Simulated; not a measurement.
# HBrCl (doublet): one geometry, many settings at distance Cl1–H2 along a hydrogen transfer = 1.605 Å

What do other methods and options give for HBrCl (doublet) at this geometry, and how long do they take?

Method: the settings change from run to run; program: unnamed code, Gaussian basis.

11 further runs of the same task are left out: 7 that didn't finish, 4 set aside as unsound or not needed.

**1. The geometry**

The geometry derives from fragments relaxed apart (PBE0/def2-TZVP) and kept rigid, so it is no stationary point. A hydrogen atom is moved between rigid fragments. No spin-orbit coupling is included. The filled d shell of Br may be among the frozen orbitals whatever the setting's name suggests; the logs give the count.

3 atoms, charge 0, spin multiplicity 2.

Atoms are counted from 1 here; the program's logs count them from 0.

Bond lengths: Cl1–H2 1.605 Å.

Geometry (Å):

```xyz
3

Cl    0.00000    0.00000   -1.72533
H     0.00000    0.00000   -0.12033
Br    0.00000    0.00000    1.84567
```

**2. HF/6-31G**

The input, in.yaml:

```yaml
crystal:
  periodic: [false, false, false]
  atoms:
    - {symbol: Cl, position_ang: [0.000000, 0.000000, -1.725333]}
    - {symbol: H, position_ang: [0.000000, 0.000000, -0.120333]}
    - {symbol: Br, position_ang: [0.000000, 0.000000, 1.845667]}
basis:
  gaussian: {orbitals: 6-31G}
magnetization: {spin_polarized: true, initial_magnetization: 1}
hamiltonian: {xc: hf}
output: {forces: true, orbitals: {seedname: orbitals}}
```

Run with:

```bash
$ dft run in.yaml --threads 1 --pin off --events-out ev --progress --plain --max-ram 2393MiB
```

The log of the run:

```text
Functional definition: HF
  name "HF"
  cite "Fock, Z. Phys. 61, 126 (1930) doi:10.1007/BF01340294"
  parent pbe
  exchange = exact_x
  correlation = 0
433 factors; integrals over basis functions are off by at most 8.2e-4 eV
mean field evaluation 1: about -82504.9194 eV, gradient 1.0e1 eV
mean field evaluation 2: about -82504.9301 eV, gradient 1.0e1 eV
mean field evaluation 4: about -82505.9648 eV, gradient 1.1e0 eV
mean field evaluation 8: about -82505.9952 eV, gradient 1.5e-1 eV
mean field evaluation 16: about -82500.7832 eV, gradient 2.0e1 eV
mean field evaluation 32: about -82505.9183 eV, gradient 4.4e-2 eV
mean field evaluation 64: about -82504.6722 eV, gradient 1.2e-1 eV
mean field evaluation 96: about -82504.6386 eV, gradient 7.5e-1 eV
mean field -82505.99601797 eV, -3032.0394290875 hartree, gradient 1.4e-5 eV, S^2 0.752167; 1 other end points of the search recorded, 0 dependent functions left out
the calculation of the forces begins
reference -82505.99601797 eV, -3032.0394290875 hartree; 27, 26 occupied and 17, 18 virtual orbitals, 433 factors
Total energy: -82505.99601797 eV, -3032.0394290875 hartree
Atom 0 at     0.000000     0.000000    -1.725333 Å, force     0.000000    -0.000000     3.323721 eV/Å
Atom 1 at     0.000000     0.000000    -0.120333 Å, force     0.000000     0.000000    -4.133184 eV/Å
Atom 2 at     0.000000     0.000000     1.845667 Å, force    -0.000000     0.000000     0.809462 eV/Å
Dipole moment:     0.000000     0.000000     0.859910 e Å
```

It took 1.4 s on 1 thread of Arm Neoverse V1, shared host.

From the report: ⟨S²⟩ of the determinant 0.752 (pure doublet: 0.75).

**3. HF/cc-pVDZ**

The input, in.yaml:

```yaml
crystal:
  periodic: [false, false, false]
  atoms:
    - {symbol: Cl, position_ang: [0.000000, 0.000000, -1.725333]}
    - {symbol: H, position_ang: [0.000000, 0.000000, -0.120333]}
    - {symbol: Br, position_ang: [0.000000, 0.000000, 1.845667]}
basis:
  gaussian: {orbitals: cc-pVDZ, point_charges: [{charge: 0.50, position_ang: [2.607, -0.821, -0.130]}]}
magnetization: {spin_polarized: false, initial_magnetization: 1}
hamiltonian: {xc: hf}
scf: {lower_state_search: off}
output: {orbitals: {seedname: orbitals}}
```

The command is unchanged.

The log of the run:

```text
Functional definition: HF
  name "HF"
  cite "Fock, Z. Phys. 61, 126 (1930) doi:10.1007/BF01340294"
  parent pbe
  exchange = exact_x
  correlation = 0
these checks for a lower state are left out or cut short: stability, starts, cluster_reference, orbital_swaps, neighbouring_geometries, increment
555 factors; integrals over basis functions are off by at most 1.8e-3 eV
mean field evaluation 1: about -82515.0529 eV, gradient 1.5e1 eV
mean field evaluation 2: about -82515.0534 eV, gradient 1.5e1 eV
mean field evaluation 4: about -82515.7258 eV, gradient 8.8e0 eV
mean field evaluation 8: about -82516.0828 eV, gradient 2.0e-1 eV
mean field -82516.08321170 eV, -3032.4101266199 hartree, gradient 1.1e-6 eV, S^2 0.750000; 0 other end points of the search recorded, 0 dependent functions left out
reference -82516.08321170 eV, -3032.4101266199 hartree; 27, 26 occupied and 23, 24 virtual orbitals, 555 factors
Total energy: -82516.08321170 eV, -3032.4101266199 hartree
Checks for a lower state left out: stability, starts, cluster_reference, orbital_swaps, neighbouring_geometries, increment
```

Wall time 0.6 s (1 thread of Arm Neoverse V1, shared host).

**4. NEVPT4(SD)(3,2)/STO-3G**

The input, in.yaml:

```yaml
crystal:
  periodic: [false, false, false]
  atoms:
    - {symbol: Cl, position_ang: [0.000000, 0.000000, -1.725333]}
    - {symbol: H, position_ang: [0.000000, 0.000000, -0.120333]}
    - {symbol: Br, position_ang: [0.000000, 0.000000, 1.845667]}
basis:
  gaussian: {orbitals: STO-3G}
magnetization: {spin_polarized: false, initial_magnetization: 1}
correlation: {method: fic_nevpt4_sd, electrons: all, active_space: {window: {electrons: 3, orbitals: 2}}}
scf: {lower_state_search: full}
```

The command is unchanged.

The log of the run, shortened:

```text
Functional definition: HF
  name "HF"
  cite "Fock, Z. Phys. 61, 126 (1930) doi:10.1007/BF01340294"
  parent pbe
[...]
277 factors; integrals over basis functions are off by at most 1.4e-5 eV
[...]
mean field -81627.20080619 eV, -2999.7443007234 hartree, gradient 1.8e-7 eV, S^2 0.750000; 15 other end points of the search recorded, 0 dependent functions left out
reference -81627.20080619 eV, -2999.7443007234 hartree; 27, 26 occupied and 1, 2 virtual orbitals, 277 factors
state -81627.20080619 eV, -2999.7443007234 hartree
state -81627.20080619 eV, -2999.7443007234 hartree; corrected -81627.89152063 eV, -2999.7696840111 hartree
WARN: 1 active orbitals are nearly empty or full. The corrections depend on them more than the energy does, and are more stable in an active space without them
Total energy: -81627.89152063 eV, -2999.7696840111 hartree
```

Wall time 0.99 s (1 thread of Arm Neoverse V1, shared host).

From the report: 1 determinant; active occupations 2.00, 1.00. The report marks this result as in doubt.

**5. CCSD/def2-mTZVP**

The input, in.yaml:

```yaml
crystal:
  periodic: [false, false, false]
  atoms:
    - {symbol: Cl, position_ang: [0.000000, 0.000000, -1.725333]}
    - {symbol: H, position_ang: [0.000000, 0.000000, -0.120333]}
    - {symbol: Br, position_ang: [0.000000, 0.000000, 1.845667]}
basis:
  gaussian: {orbitals: def2-mTZVP}
magnetization: {spin_polarized: true, initial_magnetization: 1}
hamiltonian: {xc: {name: PBE0}}
correlation: {method: ccsd, electrons: outside_noble_gas}
accuracy: high
```

Launched as before.

The log of the run, shortened:

```text
Functional definition: PBE0
  name "PBE0"
  cite "Adamo & Barone, J. Chem. Phys. 110, 6158 (1999) doi:10.1063/1.478522"
  cite "Perdew, Burke & Ernzerhof, Phys. Rev. Lett. 77, 3865 (1996) doi:10.1103/PhysRevLett.77.3865"
  parent pbe
[...]
908 factors; integrals over basis functions are off by at most 5.9e-9 eV
[...]
mean field -82571.29033946 eV, -3034.4389511443 hartree, gradient 2.2e-8 eV, S^2 0.752567; 10 other end points of the search recorded, 0 dependent functions left out
19 core orbitals not correlated: weight in the atoms' cores, before any rotation towards them, 1.000 or more for the frozen orbitals, at most 0.000 for the correlated occupied ones
reference -82515.96874823 eV, -3032.4059201649 hartree; 8, 7 occupied and 34, 35 virtual orbitals, 908 factors
second order -7.62962673 eV of doubles, -0.36958522 eV of singles
cycle   1  -8.16366252 eV  change   -1.7e-1 eV  update   1.0e-1
[...]
cycle  23  -8.55402860 eV  change  -3.9e-10 eV  update  7.9e-10
Total energy: -82524.52277683 eV, -3032.7202749179 hartree
```

Wall time 28 s (1 thread of Arm Neoverse V1, shared host); peak memory 0.25 GiB.

From the report: ⟨S²⟩ of the determinant 0.753 (pure doublet: 0.75); correlation -8.5540 eV; T1 0.056; largest double amplitude 0.07. The orbitals are Kohn-Sham ones, so correlation energy and T1 don't compare with those on Hartree-Fock orbitals.

**6. All runs side by side**

 † marks a result that the program doubts.

| level | correlated | functions | energy (eV) | time |
| --- | --- | --- | --- | --- |
| HF/6-31G |  | 44 | -82505.9960 | 1.4 s |
| HF/cc-pVDZ (beside a point charge) |  | 50 | -82516.0832 | 0.6 s |
| NEVPT4(SD)(3,2)/STO-3G † | all | 28 | -81627.8915 | 0.99 s |
| CCSD/def2-mTZVP (on PBE0 orbitals) | outside noble gas | 61 | -82524.5228 | 28 s |

**7. Outcome**

| quantity | value |
| --- | --- |
| runs | 4 |
| quickest | HF/cc-pVDZ (beside a point charge), 0.6 s |
| slowest | CCSD/def2-mTZVP (on PBE0 orbitals), 28 s |

Total energies in different bases, with other cores or another treatment of relativity can't be set against each other. CCSD/def2-mTZVP (on PBE0 orbitals) took 47 times as long as HF/cc-pVDZ (beside a point charge); the jobs differ in more than the method.
